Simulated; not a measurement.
**GeH₂+ (quartet): one geometry, many settings**

Aim: run GeH₂+ (quartet) at one geometry under a spread of methods and options, and see what each costs and gives.

The runs use an electronic-structure code, Gaussian basis; the settings change from run to run.

16 further runs of the same task are left out: 4 for a known fault of the program, 3 that didn't finish, 9 set aside as unsound or not needed.

## 1. The system

The geometry is a PBE0/def2-TZVP stationary point (not a proven minimum) of the parent state, kept for this charge and spin. No spin-orbit coupling is included. The filled d shell of Ge may be among the frozen orbitals whatever the setting's name suggests; the logs give the count.

3 atoms, charge 1, spin multiplicity 4.

Atoms are counted from 1 here; the program's logs count them from 0.

Bond lengths: Ge1–H2 1.552 Å, Ge1–H3 1.552 Å. Angles: H2–Ge1–H3 120.9°.

## 2. CISD/6-31G*

in.yaml reads:

```yaml
crystal:
  periodic: [false, false, false]
  atoms:
    - {symbol: Ge, position_ang: [0.000000, -0.020660, 0.000000]}
    - {symbol: H, position_ang: [0.000000, 0.744460, -1.349862]}
    - {symbol: H, position_ang: [0.000000, 0.744460, 1.349862]}
basis:
  gaussian: {orbitals: "6-31G*"}
total_charge: 1
magnetization: {spin_polarized: false, initial_magnetization: 3}
correlation: {active_space: {ras: {orbitals: [1, 3, 21], electrons: 5, max_holes: 2, max_particles: 2}, fixed_orbitals: true}}
output: {forces: true}
```

Command:

```bash
$ dft run in.yaml --threads 1 --pin off --events-out ev --progress --plain --max-ram 2393MiB
```

The program printed:

```text
Functional definition: HF
  name "HF"
  cite "Fock, Z. Phys. 61, 126 (1930) doi:10.1007/BF01340294"
  parent pbe
  exchange = exact_x
  correlation = 0
374 factors; integrals over basis functions are off by at most 4.2e-4 eV
mean field evaluation 1: about -56482.9550 eV, gradient 8.4e0 eV
mean field evaluation 2: about -56482.9651 eV, gradient 8.4e0 eV
mean field evaluation 4: about -56483.5125 eV, gradient 1.1e0 eV
mean field evaluation 8: about -56483.5162 eV, gradient 3.7e-4 eV
mean field evaluation 16: about -56483.5016 eV, gradient 2.5e-1 eV
mean field -56483.51616130 eV, -2075.7309330255 hartree, gradient 1.5e-6 eV, S^2 3.750000; 2 other end points of the search recorded, 0 dependent functions left out
reference -56483.51616130 eV, -2075.7309330255 hartree; 18, 15 occupied and 21, 24 virtual orbitals, 374 factors
state -56485.42763540 eV, -2075.8011784029 hartree
the calculation of the forces begins
mean field evaluation 32: about -56483.5016 eV, gradient 7.8e-2 eV
Total energy: -56485.42763540 eV, -2075.8011784029 hartree
Atom 0 at     0.000000    -0.020660     0.000000 Å, force     0.000000    -4.128766    -0.000000 eV/Å
Atom 1 at     0.000000     0.744460    -1.349862 Å, force     0.000000     2.064383    -1.617789 eV/Å
Atom 2 at     0.000000     0.744460     1.349862 Å, force    -0.000000     2.064383     1.617789 eV/Å
Dipole moment:     0.000000     0.323767     0.000000 e Å
```

Wall time 1.2 s (1 thread of Arm Neoverse V2, shared host).

From the report: 1,901 determinants.

## 3. CASSCF(3,5)/cc-pVDZ

in.yaml reads:

```yaml
crystal:
  periodic: [false, false, false]
  atoms:
    - {symbol: Ge, position_ang: [0.000000, -0.020660, 0.000000]}
    - {symbol: H, position_ang: [0.000000, 0.744460, -1.349862]}
    - {symbol: H, position_ang: [0.000000, 0.744460, 1.349862]}
basis:
  gaussian: {orbitals: cc-pVDZ, fitting: {mean_field: def2-universal-jkfit}, point_charges: [{charge: -1.00, position_ang: [3.986, 0.478, -0.301]}]}
total_charge: 1
magnetization: {spin_polarized: false, initial_magnetization: 3}
correlation: {active_space: {window: {electrons: 3, orbitals: 5}, states: [{multiplicity: 4, weights: [0.5, 1, 0.5]}], root: 2}}
output: {forces: true}
```

Launched as before.

The program printed:

```text
Functional definition: HF
  name "HF"
  cite "Fock, Z. Phys. 61, 126 (1930) doi:10.1007/BF01340294"
  parent pbe
  exchange = exact_x
  correlation = 0
302 factors; integrals over basis functions are off by at most 4.0e-1 eV
mean field evaluation 1: about -56493.5404 eV, gradient 7.4e0 eV
mean field evaluation 2: about -56494.0533 eV, gradient 1.5e0 eV
mean field evaluation 4: about -56494.0804 eV, gradient 1.0e-1 eV
mean field evaluation 8: about -56494.0826 eV, gradient 6.3e-5 eV
mean field evaluation 16: about -56492.0803 eV, gradient 1.0e1 eV
mean field -56494.08260507 eV, -2076.1192426719 hartree, gradient 9.1e-7 eV, S^2 3.750000; 2 other end points of the search recorded, 0 dependent functions left out
reference -56494.08260507 eV, -2076.1192426719 hartree; 18, 15 occupied and 19, 22 virtual orbitals, 302 factors
state -56493.94511473 eV, -2076.1141899951 hartree
state -56490.58567375 eV, -2075.9907328160 hartree
state -56488.85448057 eV, -2075.9271126402 hartree
the calculation of the forces begins
Total energy: -56488.85448057 eV, -2075.9271126402 hartree
Atom 0 at     0.000000    -0.020660     0.000000 Å, force     0.543091    -9.999580     0.172535 eV/Å
Atom 1 at     0.000000     0.744460    -1.349862 Å, force     0.261117     5.076826    -2.742963 eV/Å
Atom 2 at     0.000000     0.744460     1.349862 Å, force     0.264457     4.955562     2.488597 eV/Å
Dipole moment:     0.147715     0.533905    -0.031122 e Å
```

Wall time 0.6 s (1 thread of Arm Neoverse V2, shared host).

From the report: 10 determinants; active occupations (of the averaged states) 1.00, 1.00, 0.50, 0.25, 0.25.

## 4. MRCISD+Q(3,4)/STO-3G

in.yaml reads:

```yaml
crystal:
  periodic: [false, false, false]
  atoms:
    - {symbol: Ge, position_ang: [0.000000, -0.020660, 0.000000]}
    - {symbol: H, position_ang: [0.000000, 0.744460, -1.349862]}
    - {symbol: H, position_ang: [0.000000, 0.744460, 1.349862]}
basis:
  gaussian: {orbitals: STO-3G}
total_charge: 1
magnetization: {spin_polarized: false, initial_magnetization: 3}
correlation: {method: fic_mrcisd_q, electrons: outside_noble_gas, active_space: {window: {electrons: 3, orbitals: 4}}}
```

Same command.

The program printed:

```text
Functional definition: HF
  name "HF"
  cite "Fock, Z. Phys. 61, 126 (1930) doi:10.1007/BF01340294"
  parent pbe
  exchange = exact_x
  correlation = 0
200 factors; integrals over basis functions are off by at most 9.2e-6 eV
mean field evaluation 1: about -55849.4825 eV, gradient 5.0e0 eV
mean field evaluation 2: about -55849.4864 eV, gradient 5.0e0 eV
mean field evaluation 4: about -55849.7435 eV, gradient 3.5e-1 eV
mean field evaluation 8: about -55849.7463 eV, gradient 1.5e-6 eV
mean field evaluation 16: about -55849.4871 eV, gradient 2.1e0 eV
mean field -55849.74632593 eV, -2052.4403211603 hartree, gradient 1.8e-6 eV, S^2 3.750000; 2 other end points of the search recorded, 0 dependent functions left out
reference -55849.74632593 eV, -2052.4403211603 hartree; 18, 15 occupied and 2, 5 virtual orbitals, 200 factors
state -55849.74632593 eV, -2052.4403211603 hartree
contracted CI cycle   1: correlation 0.00000000 eV, 0.0000000000 hartree, residual 4.95e0 eV
contracted CI cycle   2: correlation -0.97427131 eV, -0.0358038101 hartree, residual 1.41e0 eV
contracted CI cycle   3: correlation -1.02931942 eV, -0.0378267912 hartree, residual 2.72e-1 eV
contracted CI cycle   4: correlation -1.03197740 eV, -0.0379244700 hartree, residual 4.67e-2 eV
contracted CI cycle   5: correlation -1.03207189 eV, -0.0379279425 hartree, residual 9.59e-3 eV
contracted CI cycle   6: correlation -1.03207558 eV, -0.0379280780 hartree, residual 1.80e-3 eV
contracted CI cycle   7: correlation -1.03207571 eV, -0.0379280828 hartree, residual 4.51e-4 eV
state -55849.74632593 eV, -2052.4403211603 hartree; corrected -55850.82731176 eV, -2052.4800466567 hartree
WARN: 1 active orbitals are nearly empty or full. The corrections depend on them more than the energy does, and are more stable in an active space without them
Total energy: -55850.82731176 eV, -2052.4800466567 hartree
```

It took 0.3 s on 1 thread of Arm Neoverse V2, shared host.

From the report: 2 determinants; active occupations 1.00, 1.00, 1.00, 0.00. The report marks this result as in doubt.

## 5. BCCD on UHF/def2-SVP

in.yaml reads:

```yaml
crystal:
  periodic: [false, false, false]
  atoms:
    - {symbol: Ge, position_ang: [0.000000, -0.020660, 0.000000]}
    - {symbol: H, position_ang: [0.000000, 0.744460, -1.349862]}
    - {symbol: H, position_ang: [0.000000, 0.744460, 1.349862]}
basis:
  gaussian: {orbitals: def2-SVP}
total_charge: 1
magnetization: {spin_polarized: true, initial_magnetization: 3}
correlation: {method: bccd, electrons: valence}
scf: {lower_state_search: off}
output: {forces: true}
```

Launched as before.

The program printed:

```text
Functional definition: HF
  name "HF"
  cite "Fock, Z. Phys. 61, 126 (1930) doi:10.1007/BF01340294"
  parent pbe
  exchange = exact_x
  correlation = 0
these checks for a lower state are left out or cut short: starts, cluster_reference, orbital_swaps, neighbouring_geometries, increment
418 factors; integrals over basis functions are off by at most 1.3e-3 eV
mean field evaluation 1: about -56483.9285 eV, gradient 7.3e0 eV
mean field evaluation 2: about -56483.9299 eV, gradient 7.3e0 eV
mean field evaluation 4: about -56484.5118 eV, gradient 1.7e0 eV
mean field evaluation 8: about -56484.5565 eV, gradient 5.9e-3 eV
mean field -56484.55654579 eV, -2075.7691664501 hartree, gradient 1.2e-6 eV, S^2 3.783072; 0 other end points of the search recorded, 0 dependent functions left out
9 core orbitals not correlated: weight in the atoms' cores, before any rotation towards them, 1.000 or more for the frozen orbitals, at most 0.000 for the correlated occupied ones
reference -56484.55654579 eV, -2075.7691664501 hartree; 9, 6 occupied and 24, 27 virtual orbitals, 418 factors
second order -4.93688483 eV of doubles, -0.00000000 eV of singles
cycle   1  -4.84833832 eV  change    8.9e-2 eV  update   6.8e-2
cycle   2  -5.10495278 eV  change   -2.6e-1 eV  update   3.1e-2
cycle   3  -5.15246993 eV  change   -4.8e-2 eV  update   1.8e-2
cycle   4  -5.14564833 eV  change    6.8e-3 eV  update   6.2e-3
cycle   5  -5.15146917 eV  change   -5.8e-3 eV  update   2.0e-3
cycle   6  -5.15014087 eV  change    1.3e-3 eV  update   8.2e-4
cycle   7  -5.14999748 eV  change    1.4e-4 eV  update   2.3e-4
cycle   8  -5.15011795 eV  change   -1.2e-4 eV  update   7.4e-5
cycle   9  -5.15012364 eV  change   -5.7e-6 eV  update   2.7e-5
cycle  10  -5.15011547 eV  change    8.2e-6 eV  update   9.7e-6
cycle  11  -5.15011645 eV  change   -9.8e-7 eV  update   3.7e-6
cycle  12  -5.15011357 eV  change    2.9e-6 eV  update   1.2e-6
cycle  13  -5.15011442 eV  change   -8.5e-7 eV  update   3.8e-7
the calculation of the forces begins
Total energy: -56489.70666021 eV, -2075.9584296642 hartree
Atom 0 at     0.000000    -0.020660     0.000000 Å, force    -0.000000    -3.752255     0.000000 eV/Å
Atom 1 at     0.000000     0.744460    -1.349862 Å, force    -0.000000     1.876127    -1.308893 eV/Å
Atom 2 at     0.000000     0.744460     1.349862 Å, force     0.000000     1.876127     1.308893 eV/Å
Dipole moment:    -0.000000     0.311671     0.000000 e Å
Checks for a lower state left out: starts, cluster_reference, orbital_swaps, neighbouring_geometries, increment
```

Wall time 2.7 s (1 thread of Arm Neoverse V2, shared host).

From the report: ⟨S²⟩ of the determinant 3.783 (pure quartet: 3.75); correlation -5.1501 eV; largest double amplitude 0.10.

## 6. BCCD on ROHF/def2-SVP

in.yaml reads:

```yaml
crystal:
  periodic: [false, false, false]
  atoms:
    - {symbol: Ge, position_ang: [0.000000, -0.020660, 0.000000]}
    - {symbol: H, position_ang: [0.000000, 0.744460, -1.349862]}
    - {symbol: H, position_ang: [0.000000, 0.744460, 1.349862]}
basis:
  gaussian: {orbitals: def2-SVP, fitting: {mean_field: def2-universal-jkfit}}
total_charge: 1
magnetization: {spin_polarized: false, initial_magnetization: 3}
correlation: {method: bccd, electrons: outside_noble_gas}
scf: {lower_state_search: light}
```

Same command.

The program printed:

```text
Functional definition: HF
  name "HF"
  cite "Fock, Z. Phys. 61, 126 (1930) doi:10.1007/BF01340294"
  parent pbe
  exchange = exact_x
  correlation = 0
302 factors; integrals over basis functions are off by at most 3.9e-1 eV
mean field evaluation 1: about -56483.7517 eV, gradient 8.0e0 eV
mean field evaluation 2: about -56484.2530 eV, gradient 2.6e0 eV
mean field evaluation 4: about -56484.2823 eV, gradient 1.7e-1 eV
mean field evaluation 8: about -56484.2525 eV, gradient 2.6e0 eV
mean field evaluation 16: about -56484.2821 eV, gradient 3.4e-2 eV
mean field -56484.28269314 eV, -2075.7591025510 hartree, gradient 2.9e-6 eV, S^2 3.750000; 2 other end points of the search recorded, 0 dependent functions left out
mean field evaluation 32: about -56484.5062 eV, gradient 8.2e-1 eV
14 core orbitals not correlated: weight in the atoms' cores, before any rotation towards them, 0.999 or more for the frozen orbitals, at most 0.001 for the correlated occupied ones
reference -56484.28269314 eV, -2075.7591025510 hartree; 4, 1 occupied and 24, 27 virtual orbitals, 302 factors
second order -1.51348213 eV of doubles, -0.13545228 eV of singles
cycle   1  -1.98351722 eV  change   -3.3e-1 eV  update   5.0e-2
cycle   2  -2.10971808 eV  change   -1.3e-1 eV  update   2.0e-2
cycle   3  -2.11806441 eV  change   -8.3e-3 eV  update   6.0e-3
cycle   4  -2.12121340 eV  change   -3.1e-3 eV  update   2.0e-3
cycle   5  -2.12124111 eV  change   -2.8e-5 eV  update   8.5e-4
cycle   6  -2.12124033 eV  change    7.8e-7 eV  update   2.7e-4
cycle   7  -2.12130699 eV  change   -6.7e-5 eV  update   7.5e-5
cycle   8  -2.12126512 eV  change    4.2e-5 eV  update   1.7e-5
cycle   9  -2.12126902 eV  change   -3.9e-6 eV  update   5.7e-6
cycle  10  -2.12126995 eV  change   -9.2e-7 eV  update   1.9e-6
Total energy: -56486.40396309 eV, -2075.8370577838 hartree
```

Run time: 0.75 s. Hardware: 1 thread of Arm Neoverse V2, shared host.

From the report: correlation -2.1213 eV; largest double amplitude 0.10.

(Continued in part 2 of 2.)
